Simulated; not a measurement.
# TaSCl3: a short trajectory

Aim: follow TaSCl3 for 15 steps at constant energy (700 K) and see how far bonds stretch and how energy moves between motion and potential.

Method: BLYP/def2-SVP with D3(BJ) dispersion; program: unnamed code, Gaussian basis.

## 1. Structure used throughout

An earlier r2SCAN-D4/def2-SVP relaxation fixed the geometry. Ta takes the def2 core potential; no spin-orbit term is included.

5 atoms, charge 0, spin multiplicity 1.

Atoms are counted from 1 here; the program's logs count them from 0.

Bond lengths: Ta1–S2 2.152 Å, Ta1–Cl3 2.290 Å, Ta1–Cl4 2.290 Å, Ta1–Cl5 2.290 Å. Angles: S2–Ta1–Cl3 107.8°, S2–Ta1–Cl4 107.8°, S2–Ta1–Cl5 107.8°, Cl3–Ta1–Cl4 111.1°, Cl3–Ta1–Cl5 111.1°, Cl4–Ta1–Cl5 111.2°.

## 2. The run

The input, in.yaml:

```yaml
crystal:
  periodic: [false, false, false]
  atoms:
    - {symbol: Ta, position_ang: [-0.000373, 0.000091, -0.011306]}
    - {symbol: S, position_ang: [0.010546, -0.016319, 2.140973]}
    - {symbol: Cl, position_ang: [2.176494, 0.009875, -0.720535]}
    - {symbol: Cl, position_ang: [-1.097138, 1.891690, -0.690166]}
    - {symbol: Cl, position_ang: [-1.089530, -1.885336, -0.718965]}
basis:
  gaussian: {orbitals: def2-SVP}
hamiltonian: {xc: {name: BLYP}, dispersion: d3bj}
md: {timestep: 0.5 fs, n_steps: 15, ensemble: nve, temperature: 700, initial_velocities: maxwell_boltzmann, seed: 722}
scf: {omitted_lower_state_checks: [starts]}
```

Started as:

```bash
$ dft run in.yaml --threads 4 --pin off --events-out ev --progress --plain --max-ram 3916MiB
```

Output:

```text
Functional definition: BLYP
  name "BLYP"
  cite "Becke, Phys. Rev. A 38, 3098 (1988) doi:10.1103/PhysRevA.38.3098"
  cite "Lee, Yang & Parr, Phys. Rev. B 37, 785 (1988) doi:10.1103/PhysRevB.37.785"
  parameter beta = 0.0042
  parameter a = 0.04918
  parameter b = 0.132
  parameter c = 0.2533
  parameter d = 0.349
  exchange = b88_x(beta = beta)
  correlation = lyp_c(a = a, b = b, c = c, d = d)
these checks for a lower state are left out or cut short: starts
1094 factors; their error is unknown
mean field evaluation 1: about -49944.6566 eV, gradient 2.6e1 eV
mean field evaluation 2: about -49908.4192 eV, gradient 1.2e2 eV
mean field evaluation 4: about -49946.3216 eV, gradient 8.8e0 eV
mean field evaluation 8: about -49946.5199 eV, gradient 6.0e-2 eV
mean field evaluation 16: about -49946.4458 eV, gradient 4.3e-5 eV
mean field -49946.44584838 eV, -1835.4980300111 hartree, gradient 4.3e-5 eV, S^2 0.000000; 0 other end points of the search recorded, 0 dependent functions left out
the calculation of the forces begins
reference -49946.44623085 eV, -1835.4980440666 hartree; 40, 40 occupied and 64, 64 virtual orbitals, 1094 factors
md step     0: t =     0.00 fs  T =   700.0 K  F+E_penalty+E_count = -49946.99410666 eV  E_kin = 0.271446 eV  conserved = -49946.72266066 eV  (26 SCF iters)
these checks for a lower state are left out or cut short: starts, cluster_reference, orbital_swaps, neighbouring_geometries, increment
1094 factors; their error is unknown
mean field -49946.44765242 eV, -1835.4980963081 hartree, gradient 1.5e-5 eV, S^2 0.000000; 0 other end points of the search recorded, 0 dependent functions left out
the calculation of the forces begins
reference -49946.44803491 eV, -1835.4981103645 hartree; 40, 40 occupied and 64, 64 virtual orbitals, 1094 factors
md step     1: t =     0.50 fs  T =   703.8 K  F+E_penalty+E_count = -49946.99558154 eV  E_kin = 0.272921 eV  conserved = -49946.72266098 eV  (31 SCF iters)
these checks for a lower state are left out or cut short: starts, cluster_reference, orbital_swaps, neighbouring_geometries, increment
1094 factors; their error is unknown
mean field -49946.44924136 eV, -1835.4981547008 hartree, gradient 1.5e-5 eV, S^2 0.000000; 0 other end points of the search recorded, 0 dependent functions left out
the calculation of the forces begins
reference -49946.44962388 eV, -1835.4981687582 hartree; 40, 40 occupied and 64, 64 virtual orbitals, 1094 factors
md step     2: t =     1.00 fs  T =   707.0 K  F+E_penalty+E_count = -49946.99682884 eV  E_kin = 0.274168 eV  conserved = -49946.72266121 eV  (31 SCF iters)
these checks for a lower state are left out or cut short: starts, cluster_reference, orbital_swaps, neighbouring_geometries, increment
1094 factors; their error is unknown
mean field evaluation 32: about -49946.5247 eV, gradient 3.0e0 eV
mean field -49946.45060980 eV, -1835.4982049899 hartree, gradient 1.5e-5 eV, S^2 0.000000; 0 other end points of the search recorded, 0 dependent functions left out
the calculation of the forces begins
reference -49946.45099234 eV, -1835.4982190482 hartree; 40, 40 occupied and 64, 64 virtual orbitals, 1094 factors
md step     3: t =     1.50 fs  T =   709.6 K  F+E_penalty+E_count = -49946.99784363 eV  E_kin = 0.275182 eV  conserved = -49946.72266141 eV  (31 SCF iters)
these checks for a lower state are left out or cut short: starts, cluster_reference, orbital_swaps, neighbouring_geometries, increment
1094 factors; their error is unknown
mean field -49946.45175332 eV, -1835.4982470137 hartree, gradient 1.5e-5 eV, S^2 0.000000; 0 other end points of the search recorded, 0 dependent functions left out
the calculation of the forces begins
reference -49946.45213590 eV, -1835.4982610730 hartree; 40, 40 occupied and 64, 64 virtual orbitals, 1094 factors
md step     4: t =     2.00 fs  T =   711.6 K  F+E_penalty+E_count = -49946.99862202 eV  E_kin = 0.275960 eV  conserved = -49946.72266154 eV  (31 SCF iters)
these checks for a lower state are left out or cut short: starts, cluster_reference, orbital_swaps, neighbouring_geometries, increment
1094 factors; their error is unknown
mean field -49946.45266876 eV, -1835.4982806554 hartree, gradient 1.5e-5 eV, S^2 0.000000; 0 other end points of the search recorded, 0 dependent functions left out
the calculation of the forces begins
reference -49946.45305136 eV, -1835.4982947156 hartree; 40, 40 occupied and 64, 64 virtual orbitals, 1094 factors
md step     5: t =     2.50 fs  T =   713.0 K  F+E_penalty+E_count = -49946.99916136 eV  E_kin = 0.276500 eV  conserved = -49946.72266172 eV  (32 SCF iters)
these checks for a lower state are left out or cut short: starts, cluster_reference, orbital_swaps, neighbouring_geometries, increment
1094 factors; their error is unknown
mean field -49946.45335383 eV, -1835.4983058313 hartree, gradient 1.5e-5 eV, S^2 0.000000; 0 other end points of the search recorded, 0 dependent functions left out
the calculation of the forces begins
reference -49946.45373646 eV, -1835.4983198925 hartree; 40, 40 occupied and 64, 64 virtual orbitals, 1094 factors
md step     6: t =     3.00 fs  T =   713.8 K  F+E_penalty+E_count = -49946.99945994 eV  E_kin = 0.276798 eV  conserved = -49946.72266191 eV  (32 SCF iters)
these checks for a lower state are left out or cut short: starts, cluster_reference, orbital_swaps, neighbouring_geometries, increment
1094 factors; their error is unknown
mean field evaluation 64: about -49946.4538 eV, gradient 2.6e-4 eV
mean field -49946.45380706 eV, -1835.4983224869 hartree, gradient 1.5e-5 eV, S^2 0.000000; 0 other end points of the search recorded, 0 dependent functions left out
the calculation of the forces begins
reference -49946.45418971 eV, -1835.4983365491 hartree; 40, 40 occupied and 64, 64 virtual orbitals, 1094 factors
md step     7: t =     3.50 fs  T =   713.9 K  F+E_penalty+E_count = -49946.99951681 eV  E_kin = 0.276855 eV  conserved = -49946.72266182 eV  (31 SCF iters)
these checks for a lower state are left out or cut short: starts, cluster_reference, orbital_swaps, neighbouring_geometries, increment
1094 factors; their error is unknown
mean field -49946.45402843 eV, -1835.4983306224 hartree, gradient 1.5e-5 eV, S^2 0.000000; 0 other end points of the search recorded, 0 dependent functions left out
the calculation of the forces begins
reference -49946.45441111 eV, -1835.4983446856 hartree; 40, 40 occupied and 64, 64 virtual orbitals, 1094 factors
md step     8: t =     4.00 fs  T =   713.5 K  F+E_penalty+E_count = -49946.99933258 eV  E_kin = 0.276671 eV  conserved = -49946.72266167 eV  (32 SCF iters)
these checks for a lower state are left out or cut short: starts, cluster_reference, orbital_swaps, neighbouring_geometries, increment
1094 factors; their error is unknown
mean field -49946.45401872 eV, -1835.4983302656 hartree, gradient 1.5e-5 eV, S^2 0.000000; 0 other end points of the search recorded, 0 dependent functions left out
the calculation of the forces begins
reference -49946.45440143 eV, -1835.4983443298 hartree; 40, 40 occupied and 64, 64 virtual orbitals, 1094 factors
md step     9: t =     4.50 fs  T =   712.4 K  F+E_penalty+E_count = -49946.99890856 eV  E_kin = 0.276247 eV  conserved = -49946.72266146 eV  (32 SCF iters)
these checks for a lower state are left out or cut short: starts, cluster_reference, orbital_swaps, neighbouring_geometries, increment
1094 factors; their error is unknown
mean field -49946.45377990 eV, -1835.4983214892 hartree, gradient 1.5e-5 eV, S^2 0.000000; 0 other end points of the search recorded, 0 dependent functions left out
the calculation of the forces begins
reference -49946.45416264 eV, -1835.4983355544 hartree; 40, 40 occupied and 64, 64 virtual orbitals, 1094 factors
md step    10: t =     5.00 fs  T =   710.7 K  F+E_penalty+E_count = -49946.99824736 eV  E_kin = 0.275586 eV  conserved = -49946.72266150 eV  (32 SCF iters)
these checks for a lower state are left out or cut short: starts, cluster_reference, orbital_swaps, neighbouring_geometries, increment
1094 factors; their error is unknown
mean field -49946.45331395 eV, -1835.4983043657 hartree, gradient 1.5e-5 eV, S^2 0.000000; 0 other end points of the search recorded, 0 dependent functions left out
the calculation of the forces begins
reference -49946.45369672 eV, -1835.4983184320 hartree; 40, 40 occupied and 64, 64 virtual orbitals, 1094 factors
md step    11: t =     5.50 fs  T =   708.4 K  F+E_penalty+E_count = -49946.99735156 eV  E_kin = 0.274690 eV  conserved = -49946.72266118 eV  (33 SCF iters)
these checks for a lower state are left out or cut short: starts, cluster_reference, orbital_swaps, neighbouring_geometries, increment
1094 factors; their error is unknown
mean field evaluation 96: about -49946.5277 eV, gradient 2.1e-3 eV
mean field -49946.45262458 eV, -1835.4982790316 hartree, gradient 1.5e-5 eV, S^2 0.000000; 0 other end points of the search recorded, 0 dependent functions left out
the calculation of the forces begins
reference -49946.45300737 eV, -1835.4982930990 hartree; 40, 40 occupied and 64, 64 virtual orbitals, 1094 factors
md step    12: t =     6.00 fs  T =   705.5 K  F+E_penalty+E_count = -49946.99622547 eV  E_kin = 0.273565 eV  conserved = -49946.72266081 eV  (32 SCF iters)
these checks for a lower state are left out or cut short: starts, cluster_reference, orbital_swaps, neighbouring_geometries, increment
1094 factors; their error is unknown
mean field -49946.45171602 eV, -1835.4982456428 hartree, gradient 1.5e-5 eV, S^2 0.000000; 0 other end points of the search recorded, 0 dependent functions left out
the calculation of the forces begins
reference -49946.45209884 eV, -1835.4982597111 hartree; 40, 40 occupied and 64, 64 virtual orbitals, 1094 factors
md step    13: t =     6.50 fs  T =   702.0 K  F+E_penalty+E_count = -49946.99487399 eV  E_kin = 0.272214 eV  conserved = -49946.72266040 eV  (32 SCF iters)
these checks for a lower state are left out or cut short: starts, cluster_reference, orbital_swaps, neighbouring_geometries, increment
1094 factors; their error is unknown
mean field -49946.45059327 eV, -1835.4982043826 hartree, gradient 1.5e-5 eV, S^2 0.000000; 0 other end points of the search recorded, 0 dependent functions left out
the calculation of the forces begins
reference -49946.45097612 eV, -1835.4982184521 hartree; 40, 40 occupied and 64, 64 virtual orbitals, 1094 factors
md step    14: t =     7.00 fs  T =   697.9 K  F+E_penalty+E_count = -49946.99330273 eV  E_kin = 0.270643 eV  conserved = -49946.72265995 eV  (31 SCF iters)
these checks for a lower state are left out or cut short: starts, cluster_reference, orbital_swaps, neighbouring_geometries, increment
1094 factors; their error is unknown
mean field -49946.44926207 eV, -1835.4981554619 hartree, gradient 1.5e-5 eV, S^2 0.000000; 0 other end points of the search recorded, 0 dependent functions left out
the calculation of the forces begins
reference -49946.44964495 eV, -1835.4981695324 hartree; 40, 40 occupied and 64, 64 virtual orbitals, 1094 factors
these checks for a lower state are left out or cut short: starts
1094 factors; their error is unknown
mean field -49946.44926207 eV, -1835.4981554619 hartree, gradient 1.5e-5 eV, S^2 0.000000; 0 other end points of the search recorded, 0 dependent functions left out
the calculation of the forces begins
reference -49946.44964495 eV, -1835.4981695324 hartree; 40, 40 occupied and 64, 64 virtual orbitals, 1094 factors
md step    15: t =     7.50 fs  T =   693.3 K  F+E_penalty+E_count = -49946.99151808 eV  E_kin = 0.268859 eV  conserved = -49946.72265946 eV  (13 SCF iters)
Total energy: -49946.99190096 eV, -1835.5180970732 hartree
Atom 0 at     0.005788     0.016945    -0.005682 Å, force    -0.720009    -0.660025    -0.340620 eV/Å
Atom 1 at    -0.001130    -0.024677     2.157509 Å, force     0.047962     0.028609     0.356344 eV/Å
Atom 2 at     2.163539    -0.039269    -0.737793 Å, force     0.555872     0.065643    -0.126141 eV/Å
Atom 3 at    -1.121007     1.903893    -0.692727 Å, force    -0.056971     0.170138    -0.044984 eV/Å
Atom 4 at    -1.073593    -1.926866    -0.742809 Å, force     0.173146     0.395634     0.155402 eV/Å
Dipole moment:     0.041953     0.051383    -0.238081 e Å
Checks for a lower state left out: starts
```

Run time: 26 s. Hardware: 4 threads of Arm Neoverse V1, shared host.

## 3. Frames and traces

Step by step, with energies from the first frame:

```tsv
time (fs)	T (K)	potential (meV)	conserved (meV)	Ta1–Cl5 (Å)
0.0	700	0.0	0.00	2.290
0.5	704	-1.5	0.00	2.293
1.0	707	-2.7	0.00	2.297
1.5	710	-3.7	0.00	2.300
2.0	712	-4.5	0.00	2.304
2.5	713	-5.1	0.00	2.307
3.0	714	-5.4	0.00	2.311
3.5	714	-5.4	0.00	2.314
4.0	713	-5.2	0.00	2.318
4.5	712	-4.8	0.00	2.322
5.0	711	-4.1	0.00	2.325
5.5	708	-3.2	0.00	2.329
6.0	705	-2.1	0.00	2.332
6.5	702	-0.8	0.00	2.336
7.0	698	0.8	0.00	2.339
7.5	693	2.6	0.00	2.342
```

Positions (Å) and forces (eV/Å) at 7.5 fs:

```xyz
5

Ta    0.006    0.017   -0.006   -0.720   -0.660   -0.341
S    -0.001   -0.025    2.158    0.048    0.029    0.356
Cl    2.164   -0.039   -0.738    0.556    0.066   -0.126
Cl   -1.121    1.904   -0.693   -0.057    0.170   -0.045
Cl   -1.074   -1.927   -0.743    0.173    0.396    0.155
```

## 4. Summary of results

| quantity | value |
| --- | --- |
| length | 15 steps of 0.5 fs |
| temperature, first and last frame | 700, 693 K |
| temperature, second half | mean 705 K, from 693 to 713 K |
| swing of the potential | 8 meV |
| largest change of the conserved energy | 0.00 meV |
| range of Ta1–Cl5 | 2.290 to 2.342 Å |

**Reading.** The conserved energy moves by 0.00 meV, 0.0 % of the potential's swing, so the step is short enough for this stretch. Ta1–Cl5 swings most, by 0.05 Å; no bond breaks. A run of 8 fs gives no averages.
